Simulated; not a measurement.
# Sb: energies, forces and stress near the listed structure

A set of self-consistent runs on Sb under moves of single atoms, swapped elements, distortions that keep the symmetry, to map its energy surface near the listed cell.

Method: DFT PBEsol, scalar-relativistic, plane waves, PAW.

## Step 1: The structure to begin with

The structure is tetragonal, space group I4/mcm (No. 140). Conventional cell: a = 8.060 Å, b = 8.060 Å, c = 4.051 Å, α = 90.00°, β = 90.00°, γ = 90.00°. Around Sb (site symmetry m2m) lie 7 Sb at 3.03 to 3.45 Å.

As a file:

```cif
data_structure
_symmetry_space_group_name_H-M 'P 1'
_symmetry_Int_Tables_number 1
_cell_length_a 6.0485
_cell_length_b 6.0485
_cell_length_c 6.0485
_cell_angle_alpha 96.439
_cell_angle_beta 96.439
_cell_angle_gamma 140.870
_cell_volume 131.58
loop_
_atom_site_label
_atom_site_type_symbol
_atom_site_fract_x
_atom_site_fract_y
_atom_site_fract_z
_atom_site_occupancy
Sb1 Sb 0.34874 0.15126 0.50000 1
Sb2 Sb 0.84874 0.34874 0.19747 1
Sb3 Sb 0.65126 0.84874 0.50000 1
Sb4 Sb 0.15126 0.65126 0.80253 1
```

The structure comes from the Materials Project (structure only).

## Step 2: One atom moved

Against the listed cell: atom 3 (Sb) moved by 0.38 Å.

input.yaml

```yaml
crystal:
  lattice:
    - [-4.0300106443, 4.0300106443, 2.0254867038]
    - [4.0300106443, -4.0300106443, 2.0254867038]
    - [4.0300106443, 4.0300106443, -2.0254867038]
  atoms:
    - { symbol: Sb, position: [0.34873694, 0.15126306, 0.5] }
    - { symbol: Sb, position: [0.84873694, 0.34873694, 0.19747388] }
    - { symbol: Sb, position: [0.7438334035, 0.9413072835, 0.5] }
    - { symbol: Sb, position: [0.15126306, 0.65126306, 0.80252612] }
basis:
  ecutwfc: 420
kpoints:
  mp_grid: { grid: [10, 10, 10] }
hamiltonian:
  xc: pbesol
scf:
  occupations: { method: gaussian, width: 0.1 }
output:
  forces: true
  stress: true
  eigenvalues: true
```

Command:

```sh
$ dft run input.yaml --threads 1 --pin off --max-ram 1331MiB --backend cpu --events-out ev --progress --plain --runs-dir out
```

The log of the run:

```text
Warning: RAYON_NUM_THREADS=1 ignored (pool sized by the plan → 1); use --threads N
Engine: dft, x86_64-unknown-linux-gnu
Pseudopotentials: kind: paw
Pseudopotential: Sb, paw, valence charge 15, recommended cutoff 420 eV (normal), Sb.paw
Functional definition: PBEsol
  exchange = pbesol_x
  correlation = pbesol_c
Crystal: 4 atoms, lattice volume = 131.584 Å³
Basis set: ecut = 420 eV, 2571 PW (Γ), exchange–correlation on 90×90×90 points (8 copies of the dense FFT grid, shifted against one another)
Bands: 36, of which v1, the nominal top of the filled ones, is band 30 counted from 1 (29 counted from 0)
Symmetry: 2 space group operations
Space group: Cm (ITA 8), of the structure as read, at distance tolerance 5.1e-5 Å
k-points: 282 of 1000 (time reversal used)
Non-local potential: Sb, projectors of the file, l = 0: 2, l = 1: 2, l = 2: 2, l = 3: 2
PAW form: soft (Blöchl's): semilocal exchange-correlation on the pseudo side does not see the compensation charge
PAW frozen core: Sb, regenerated for the run's functional, and the local potential with it (the file was generated under x = pbe(κ = 0.804, μ = 0.2195149727645171), c = pbe(β = 0.06672455060314922))
PAW one-centre angular grid: Sb, 590 points (default); XC on 64 Gauss nodes
Initial density: superposition of atomic densities (neutral atoms: chi_scale 0, normalization atom), corrected by the library's trained network
Initial wavefunctions: pseudopotential atomic-orbital guess
Functional: x = pbesol(κ = 0.804, μ = 0.12345679012345678), c = pbesol(β = 0.046)
SCF iter   1: F=—  HF=-25631.147564 eV  |F-HF|=—  |Δ(HF+E_count)|=         —  Δρ=2.61e-3  dr2=5.49e-3  ethr=1.77e-3  ⟨swp⟩=7.1  Hψ=42429  notcnv=0
preconditioner: auto → LDOS  [metal: Δε(μ)=0.005 eV  Ē_g=7.652 eV  σ=0.100 eV  W_gap=0.03  n_scr=36 (ndim 8)  ℏωp=14.5 eV  f_vac=0.111  D(μ)=3.02/eV (n_scr^D=16)  β→1.0]
SCF iter   2: F=—  HF=-25631.144532 eV  |F-HF|=—  |Δ(HF+E_count)|=   3.03e-3  Δρ=5.70e-4  dr2=5.05e-4  ethr=9.15e-6  ⟨swp⟩=2.5  Hψ=20413  notcnv=0
SCF iter   3: F=—  HF=-25631.144496 eV  |F-HF|=—  |Δ(HF+E_count)|=   3.61e-5  Δρ=3.50e-4  dr2=1.92e-4  ethr=8.41e-7  ⟨swp⟩=2.0  Hψ=18358  notcnv=0
SCF iter   4: F=—  HF=-25631.144441 eV  |F-HF|=—  |Δ(HF+E_count)|=   5.49e-5  Δρ=1.18e-4  dr2=1.71e-5  ethr=3.20e-7  ⟨swp⟩=2.0  Hψ=16886  notcnv=0
SCF iter   5: F=—  HF=-25631.144380 eV  |F-HF|=—  |Δ(HF+E_count)|=   6.16e-5  Δρ=2.26e-5  dr2=1.04e-6  ethr=2.85e-8  ⟨swp⟩=2.0  Hψ=18335  notcnv=0
SCF iter   6: F=-25631.144380 eV  HF=-25631.144380 eV  |F-HF|=2.36e-8  |Δ(HF+E_count)|=   1.76e-7  Δρ=5.01e-6  dr2=4.22e-8  ethr=1.67e-10  ⟨swp⟩=7.9  Hψ=50152  notcnv=0
SCF 1 converged in 6 iterations: F = -25631.144380 eV  dr2 = 4.22e-8
SCF converged after 6 iterations
Free energy (F): -25631.144380 eV
Harris-Foulkes:  -25631.144380 eV  (|F-HF|=2.36e-8)
Internal energy: -25631.129212 eV  (E = F + TS)
E sigma→0 (E₀):  -25631.136796 eV
Entropy (-TS):   -0.015168 eV (-3.792 meV/atom)
Fermi energy:    8.628258 eV
--- Per-component energies (eV) ---
  E_band       = -752.812680
  E_kinetic    = 830.199976
  E_local      = -7308.438422  (includes V_loc(G=0)·N_el)
  E_nonlocal   = 1455.528255
  E_hartree    = 3315.085242
  E_xc         = -550.125685
  E_vxc        = -386.615053  (∫ρ·V_xc dr)
  E_paw        = -17997.187497  (= ΣΔE_a)
  E_vpaw       = -1973.662871  (= ΣTr[D̂ρ^β])
  E_aug_tail   = -0.000007  (compensation charges beyond the density's cutoff)
  E_ewald      = -5377.518501
  E_core_change = 1.327428  (= ΣΔE_core)
  E_smearing   = -0.015168  (= −TS)
  E_closure    = -0.000000  (closes the sum)
  Σ components = -25631.144380   (vs F -25631.144380, Δ=0.00e0)
--- Forces (eV/Å), atoms counted from 1 ---
  atom   1  Sb    -0.45009723     0.45009723     0.26832285
  atom   2  Sb    -0.01790099    -0.28676404     0.25668177
  atom   3  Sb     0.18121958    -0.18121958    -0.78167916
  atom   4  Sb     0.28676404     0.01790099     0.25668177
  max |Σ_I F_I| component: 1.46e-5 eV/Å
--- Stress (GPa, compression-positive) ---
        0.834725      -0.453134      -1.528180
       -0.453134       0.834725       1.528180
       -1.528180       1.528180       0.791032
  P = ⅓ Tr σ = 0.8202 GPa (8.202 kbar)
--- Band table (eV; the first three rows and the last of 282) ---
  k-point 0: bands = ["-20.6371", "-20.6006", "-20.5501", "-20.5428", "-20.5384", "-20.5325", "-20.5015", "-20.4965", "-20.4891", "-20.4704", "-20.4689", "-20.4494", "-20.4385", "-20.4366", "-20.4300", "-20.4280", "-20.4184", "-20.4134", "-20.3999", "-20.3450", "-4.0660", "-0.6722", "0.5541", "0.5668", "3.6256", "6.8103", "7.2098", "7.3373", "7.4174", "7.7499", "7.7807", "8.6186", "11.1119", "11.1360", "11.7961", "12.1544"]
  k-point 1: bands = ["-20.6372", "-20.6003", "-20.5535", "-20.5422", "-20.5401", "-20.5282", "-20.5047", "-20.4987", "-20.4828", "-20.4727", "-20.4672", "-20.4506", "-20.4409", "-20.4350", "-20.4325", "-20.4245", "-20.4200", "-20.4103", "-20.3993", "-20.3461", "-4.0315", "-0.8490", "0.5702", "0.6364", "3.7963", "6.5109", "7.0550", "7.2287", "7.4701", "7.8987", "8.1462", "8.6488", "11.0224", "11.1684", "12.0696", "12.2285"]
  k-point 2: bands = ["-20.6374", "-20.5996", "-20.5599", "-20.5430", "-20.5400", "-20.5221", "-20.5116", "-20.4968", "-20.4780", "-20.4725", "-20.4664", "-20.4541", "-20.4420", "-20.4394", "-20.4298", "-20.4229", "-20.4210", "-20.4034", "-20.3977", "-20.3494", "-3.9317", "-1.2385", "0.6000", "0.7621", "4.2547", "6.0763", "6.7502", "7.0223", "7.5350", "8.2681", "8.5789", "8.8200", "10.9629", "11.3229", "12.3614", "12.5678"]
  k-point 281: bands = ["-20.6559", "-20.5723", "-20.5676", "-20.5459", "-20.5309", "-20.5156", "-20.5016", "-20.4945", "-20.4934", "-20.4903", "-20.4638", "-20.4585", "-20.4464", "-20.4418", "-20.4286", "-20.4244", "-20.4204", "-20.3913", "-20.3761", "-20.3667", "-2.5826", "-2.2225", "-2.0821", "3.3857", "4.1913", "5.8554", "6.9559", "7.1427", "8.6118", "9.1977", "10.1580", "10.1899", "10.4550", "10.7001", "10.9483", "11.8304"]
```

Wall time 2.9 min (1 thread of an x86-64 CPU, shared host); peak memory 1.1 GiB.

(Continued in part 2 of 2.)
